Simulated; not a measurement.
**C₃H₉AlB₂: inputs that go wrong**

Aim: try 3 inputs for C₃H₉AlB₂ as typed, read how each ends, and find what has to change.

The runs use an electronic-structure code, Gaussian basis; the settings change from run to run.

## (1) The relaxed structure

The geometry comes from an earlier relaxation with PBE0-D4 in a triple-zeta def2 set; it is a stationary point, not always the lowest conformer.

SMILES `C[B]1C[BH][Al]1[CH3]`, 15 atoms, charge 0, spin multiplicity 1.

Atoms are counted from 1 here; the program's logs count them from 0.

Bond lengths: C1–B2 1.561 Å, C1–H7 1.095 Å, C1–H8 1.091 Å, C1–H9 1.101 Å, B2–C3 1.583 Å, B2–Al5 2.157 Å, C3–B4 1.526 Å, C3–H10 1.090 Å, C3–H11 1.150 Å, B4–Al5 2.097 Å, B4–H12 1.198 Å, Al5–C6 1.955 Å, C6–H13 1.093 Å, C6–H14 1.096 Å, C6–H15 1.093 Å. Angles: B2–C1–H7 114.3°, B2–C1–H8 114.4°, B2–C1–H9 105.4°, H7–C1–H8 109.6°, H7–C1–H9 106.2°, H8–C1–H9 106.2°, C1–B2–C3 123.4°, C1–B2–Al5 147.3°, C3–B2–Al5 89.0°, B2–C3–B4 96.5°, B2–C3–H10 124.3°, B2–C3–H11 72.5°, B4–C3–H10 128.2°, B4–C3–H11 112.5°, H10–C3–H11 109.7°, C3–B4–Al5 92.8°, C3–B4–H12 119.7°, Al5–B4–H12 140.2° and more.

Coordinates:

```mol
C3H9AlB2
  3D, bonds by distance, orders not assigned

 15 15  0  0  0  0  0  0  0  0999 V2000
   -0.5907   -2.1692    0.9103 C   0  0
    0.0278   -0.8981    0.2481 B   0  0
    1.4605   -0.8768   -0.4251 C   0  0
    1.8470    0.5249    0.0376 B   0  0
   -0.1250    1.2248   -0.0993 Al  0  0
   -1.3379    2.6610   -0.6369 C   0  0
   -0.1613   -3.1134    0.5606 H   0  0
   -1.6796   -2.2211    0.8580 H   0  0
   -0.3380   -2.0946    1.9789 H   0  0
    2.1022   -1.7520   -0.5317 H   0  0
    0.6813   -0.8621   -1.2709 H   0  0
    2.8366    0.6825    0.6938 H   0  0
   -0.9478    3.6475   -0.3735 H   0  0
   -1.4658    2.6456   -1.7253 H   0  0
   -2.3314    2.5500   -0.1951 H   0  0
  1  2  8  0
  2  3  8  0
  3  4  8  0
  4  5  8  0
  5  6  8  0
  1  7  8  0
  1  8  8  0
  1  9  8  0
  3 10  8  0
  3 11  8  0
  4 12  8  0
  6 13  8  0
  6 14  8  0
  6 15  8  0
  2  5  8  0
M  END
```

## (2) Input 1

The input, in.yaml:

```yaml
crystal:
  periodic: [false, false, false]
  atoms:
    - {symbol: C, position_ang: [-0.590677, -2.169234, 0.910282]}
    - {symbol: B, position_ang: [0.027804, -0.898105, 0.248102]}
    - {symbol: C, position_ang: [1.460543, -0.876798, -0.425145]}
    - {symbol: B, position_ang: [1.847012, 0.524920, 0.037580]}
    - {symbol: Al, position_ang: [-0.125029, 1.224756, -0.099323]}
    - {symbol: C, position_ang: [-1.337851, 2.661040, -0.636869]}
    - {symbol: H, position_ang: [-0.161288, -3.113407, 0.560625]}
    - {symbol: H, position_ang: [-1.679564, -2.221144, 0.857966]}
    - {symbol: H, position_ang: [-0.337955, -2.094561, 1.978906]}
    - {symbol: H, position_ang: [2.102169, -1.751959, -0.531750]}
    - {symbol: H, position_ang: [0.681314, -0.862064, -1.270918]}
    - {symbol: H, position_ang: [2.836625, 0.682452, 0.693810]}
    - {symbol: H, position_ang: [-0.947806, 3.647523, -0.373507]}
    - {symbol: H, position_ang: [-1.465829, 2.645636, -1.725319]}
    - {symbol: H, position_ang: [-2.331369, 2.550046, -0.195141]}
basis:
  gaussian: {orbitals: STO-3G}
magnetization: {spin_polarized: true, initial_magnetization: 1}
hamiltonian: {xc: {name: PBE-QIDH}}
accuracy: high
```

Launch:

```console
> dft run in.yaml --threads 4 --pin off --events-out ev --progress --plain --max-ram 10444MiB
```

What it wrote:

```text
Error: a molecule whose nuclei and cores have a total charge of 50 cannot have a net charge of 0 together with 1 unpaired electrons
```

It took 0.05 s on 4 threads of Intel Xeon 6975P-C, shared host.

What is wrong: The program refused the input. The number of unpaired electrons doesn't fit the electron count. Fix: make charge and initial_magnetization agree: an even electron count takes an even number of unpaired electrons.

## (3) Input 2

The input, in.yaml:

```yaml
crystal:
  periodic: [false, false, false]
  atoms:
    - {symbol: C, position_ang: [-0.638575, -2.128113, 1.014237]}
    - {symbol: B, position_ang: [0.104418, -0.995968, 0.398813]}
    - {symbol: C, position_ang: [1.444602, -0.910403, -0.443276]}
    - {symbol: B, position_ang: [1.921295, 0.491620, 0.023339]}
    - {symbol: Al, position_ang: [-0.245426, 1.143338, -0.174371]}
    - {symbol: C, position_ang: [-1.313716, 2.645209, -0.568514]}
    - {symbol: H, position_ang: [-0.189801, -3.072120, 0.702416]}
    - {symbol: H, position_ang: [-1.669040, -2.264752, 0.909007]}
    - {symbol: H, position_ang: [-0.347769, -2.185360, 1.954948]}
    - {symbol: H, position_ang: [2.221832, -1.771104, -0.506433]}
    - {symbol: H, position_ang: [0.898727, -0.856041, -1.344743]}
    - {symbol: H, position_ang: [2.707783, 0.873133, 0.756799]}
    - {symbol: H, position_ang: [-1.113148, 3.637403, -0.353212]}
    - {symbol: H, position_ang: [-1.477633, 2.582650, -1.801528]}
    - {symbol: H, position_ang: [-2.434386, 2.613137, -0.203814]}
basis:
  gaussian: {orbitals: def2-mTZVP, final_grid: {core_spheres: 20, valence_spheres: 16, degree: 47}}
total_charge: 1
magnetization: {spin_polarized: true, initial_magnetization: 1}
hamiltonian: {xc: {name: CAM-B3LYP}, dispersion: d3bjatm}
accuracy: high
relax: {f_tol: 0.0001, max_steps: 2}
```

Launched as before.

What it wrote:

```text
Functional definition: CAM-B3LYP
  name "CAM-B3LYP"
  cite "Yanai, Tew & Handy, Chem. Phys. Lett. 393, 51 (2004) doi:10.1016/j.cplett.2004.06.011"
  cite "Iikura, Tsuneda, Yanai & Hirao, J. Chem. Phys. 115, 3540 (2001) doi:10.1063/1.1383587"
  cite "Becke, Phys. Rev. A 38, 3098 (1988) doi:10.1103/PhysRevA.38.3098"
  cite "Lee, Yang & Parr, Phys. Rev. B 37, 785 (1988) doi:10.1103/PhysRevB.37.785"
  cite "Vosko, Wilk & Nusair, Can. J. Phys. 58, 1200 (1980) doi:10.1139/p80-159"
  parameter alpha = 0.19
  parameter beta = 0.46
  parameter omega = 0.33/bohr
  parameter ac = 0.81
  # Exact exchange under (alpha + beta erf(omega r))/r, Becke's under what is left of 1/r.
  exchange = (1 - alpha - beta)*b88_x + beta*b88_x_sr(omega) + alpha*exact_x + beta*exact_x_lr(omega)
  correlation = (1 - ac)*vwn5_c + ac*lyp_c
3378 factors; integrals over basis functions are off by at most 2.2e-9 eV
689 factors; integrals over basis functions are off by at most 1.0e-9 eV
mean field evaluation 1: about -11177.0396 eV, gradient 6.4e1 eV
mean field evaluation 2: about -11178.4914 eV, gradient 5.7e1 eV
mean field evaluation 4: about -11194.8641 eV, gradient 2.3e0 eV
mean field evaluation 8: about -11194.9925 eV, gradient 2.0e-1 eV
mean field evaluation 16: about -11194.9932 eV, gradient 1.7e-3 eV
mean field evaluation 32: about -11194.9932 eV, gradient 5.4e-7 eV
mean field -11194.99319982 eV, -411.4084118543 hartree, gradient 2.9e-8 eV, S^2 0.761435; 0 other end points of the search recorded, 0 dependent functions left out
the calculation of the forces begins
reference -11194.99322734 eV, -411.4084128657 hartree; 25, 24 occupied and 119, 120 virtual orbitals, 3378 factors
relax step   1: F+E_penalty+E_count = -11195.24790310 eV  Δ(F+E_penalty+E_count) = +0.000e0 eV  max|allowed force component| = 5.153e0 eV/Å  Δτ_max = 0.0000 Å  (50 SCF iters, accepted)
these checks for a lower state are left out or cut short: starts, cluster_reference, orbital_swaps, neighbouring_geometries, increment
3379 factors; integrals over basis functions are off by at most 3.0e-9 eV
689 factors; integrals over basis functions are off by at most 1.1e-9 eV
mean field -11196.28398689 eV, -411.4558474045 hartree, gradient 1.5e-8 eV, S^2 0.762703; 0 other end points of the search recorded, 0 dependent functions left out
the calculation of the forces begins
reference -11196.28401468 eV, -411.4558484256 hartree; 25, 24 occupied and 119, 120 virtual orbitals, 3379 factors
relax step   2: F+E_penalty+E_count = -11196.53754816 eV  Δ(F+E_penalty+E_count) = -1.290e0 eV  max|allowed force component| = 1.675e0 eV/Å  Δτ_max = 0.1954 Å  (55 SCF iters, accepted)
Error: geometry relaxation did not converge after 2 steps: max|allowed force component| = 1.68e0 eV/Å (threshold 1.0e-4). Raise `relax.max_steps` over both its present limit and 2, loosen `relax.f_tol`, or start from a geometry closer to equilibrium. Where this run's directory can be resumed (`checkpoint.write`), a resume goes on for up to `relax.max_steps` more
```

It took 19 s on 4 threads of Intel Xeon 6975P-C, shared host; peak memory 1.2 GiB.

Diagnosis: The run did not converge. The relaxation is allowed too few steps for its threshold. The start was also shaken off the relaxed geometry, so there is far to go. It also asks for charge 1 and multiplicity 2, another species or state than the molecule above. Cure: raise relax.max_steps, and set charge and spin to those of the species named.

## (4) Input 3

The input, in.yaml:

```yaml
crystal:
  periodic: [false, false, false]
  atoms:
    - {symbol: C, position_ang: [-1.116218, -4.099260, 1.720184]}
    - {symbol: B, position_ang: [0.052542, -1.697173, 0.468845]}
    - {symbol: C, position_ang: [2.760028, -1.656908, -0.803409]}
    - {symbol: B, position_ang: [3.490348, 0.991955, 0.071016]}
    - {symbol: Al, position_ang: [-0.236271, 2.314454, -0.187694]}
    - {symbol: C, position_ang: [-2.528173, 5.028639, -1.203509]}
    - {symbol: H, position_ang: [-0.304789, -5.883488, 1.059428]}
    - {symbol: H, position_ang: [-3.173917, -4.197355, 1.621322]}
    - {symbol: H, position_ang: [-0.638643, -3.958149, 3.739592]}
    - {symbol: H, position_ang: [3.972525, -3.310725, -1.004861]}
    - {symbol: H, position_ang: [1.287498, -1.629066, -2.401688]}
    - {symbol: H, position_ang: [5.360446, 1.289648, 1.311112]}
    - {symbol: H, position_ang: [-1.791094, 6.892822, -0.705825]}
    - {symbol: H, position_ang: [-2.770016, 4.999530, -3.260382]}
    - {symbol: H, position_ang: [-4.405651, 4.818890, -0.368763]}
basis:
  gaussian: {orbitals: pcseg-2, fitting: {mean_field: cc-pVTZ-jkfit}, final_grid: {core_spheres: 8, valence_spheres: 7, degree: 23}, nuclear_model: gaussian}
total_charge: -1
magnetization: {spin_polarized: true, initial_magnetization: 1}
hamiltonian: {xc: {name: PBE0}}
output: {forces: true}
```

Same command.

What it wrote:

```text
Functional definition: PBE0
  name "PBE0"
  cite "Adamo & Barone, J. Chem. Phys. 110, 6158 (1999) doi:10.1063/1.478522"
  cite "Perdew, Burke & Ernzerhof, Phys. Rev. Lett. 77, 3865 (1996) doi:10.1103/PhysRevLett.77.3865"
  parent pbe
  parameter a = 0.25
  parameter kappa = 0.804
  parameter beta = 0.06672455060314922
  exchange = (1 - a)*pbe_x(kappa = kappa, mu = beta*pi^2/3) + a*exact_x
  correlation = pbe_c(beta = beta)
786 factors; integrals over basis functions are off by at most 8.8e-1 eV
mean field evaluation 1: about -11144.8226 eV, gradient 2.2e1 eV
mean field evaluation 2: about -10756.8771 eV, gradient 1.5e2 eV
mean field evaluation 4: about -11148.3757 eV, gradient 1.9e1 eV
mean field evaluation 8: about -11152.7306 eV, gradient 1.1e0 eV
mean field evaluation 16: about -11153.3213 eV, gradient 9.5e-1 eV
mean field evaluation 32: about -11153.7132 eV, gradient 2.3e-6 eV
mean field evaluation 64: about -11153.7238 eV, gradient 1.1e-1 eV
mean field evaluation 96: about -11145.7594 eV, gradient 1.1e1 eV
mean field evaluation 128: about -11153.6984 eV, gradient 6.4e-1 eV
mean field -11153.73545704 eV, -409.8922177729 hartree, gradient 5.9e-6 eV, S^2 4.250995; 9 other end points of the search recorded, 0 dependent functions left out
the calculation of the forces begins
reference -11153.73552481 eV, -409.8922202634 hartree; 26, 25 occupied and 284, 285 virtual orbitals, 786 factors
Total energy: -11153.73552481 eV, -409.8922202634 hartree
Atom 0 at    -1.116218    -4.099260     1.720184 Å, force    -0.140416    -0.645286     0.594067 eV/Å
Atom 1 at     0.052542    -1.697173     0.468845 Å, force     0.329768    -0.808799    -0.001925 eV/Å
Atom 2 at     2.760028    -1.656908    -0.803409 Å, force    -0.439329    -0.751044    -0.551915 eV/Å
Atom 3 at     3.490348     0.991955     0.071016 Å, force     1.108922    -0.286870     0.840692 eV/Å
Atom 4 at    -0.236271     2.314454    -0.187694 Å, force    -0.288552     0.358655    -0.238007 eV/Å
Atom 5 at    -2.528173     5.028639    -1.203509 Å, force    -0.625453     0.754153    -0.386154 eV/Å
Atom 6 at    -0.304789    -5.883488     1.059428 Å, force    -0.834333     1.710943     0.682086 eV/Å
Atom 7 at    -3.173917    -4.197355     1.621322 Å, force     1.995485     0.074671     0.105558 eV/Å
Atom 8 at    -0.638643    -3.958149     3.739592 Å, force    -0.479122    -0.166569    -1.912879 eV/Å
Atom 9 at     3.972525    -3.310725    -1.004861 Å, force    -1.186310     1.536540     0.140347 eV/Å
Atom 10 at     1.287498    -1.629066    -2.401688 Å, force     0.999608    -0.026573     1.236044 eV/Å
Atom 11 at     5.360446     1.289648     1.311112 Å, force    -1.626588    -0.357964    -1.133413 eV/Å
Atom 12 at    -1.791094     6.892822    -0.705825 Å, force    -0.766310    -1.746236    -0.501647 eV/Å
Atom 13 at    -2.770016     4.999530    -3.260382 Å, force     0.183851     0.088615     1.952892 eV/Å
Atom 14 at    -4.405651     4.818890    -0.368763 Å, force     1.768778     0.265763    -0.825745 eV/Å
Dipole moment:     0.504762     0.309977     0.224846 e Å
```

It took 39 s on 4 threads of Intel Xeon 6975P-C, shared host; peak memory 0.9 GiB.

**Diagnosis.** The run converged, but a converged run isn't a right one. The coordinates are in bohr but typed as ångström. The shortest distance is 2.06 Å (C3–H10), against 1.09 Å in the relaxed molecule. It also asks for charge -1 and multiplicity 2, another species or state than the molecule above. Its energy is no property of the relaxed molecule. Fix: take the coordinates from the file in ångström, and set charge and spin to those of the species named.

## (5) How the tries ended

```csv
input,level,ended,cause,time
1,PBE-QIDH/STO-3G,refused,the number of unpaired electrons doesn't fit the electron count,0.05 s
2,CAM-B3LYP/def2-mTZVP,not converged,the relaxation is allowed too few steps for its threshold,19 s
3,PBE0/pcseg-2,converged,the coordinates are in bohr but typed as ångström,39 s
```

**Reading.** 1 refused, 1 not converged, 1 converged. A refusal costs next to no computing time. The dangerous case is the input that converges on a wrong geometry, charge, spin, basis or grid: often only a look at the input shows it.
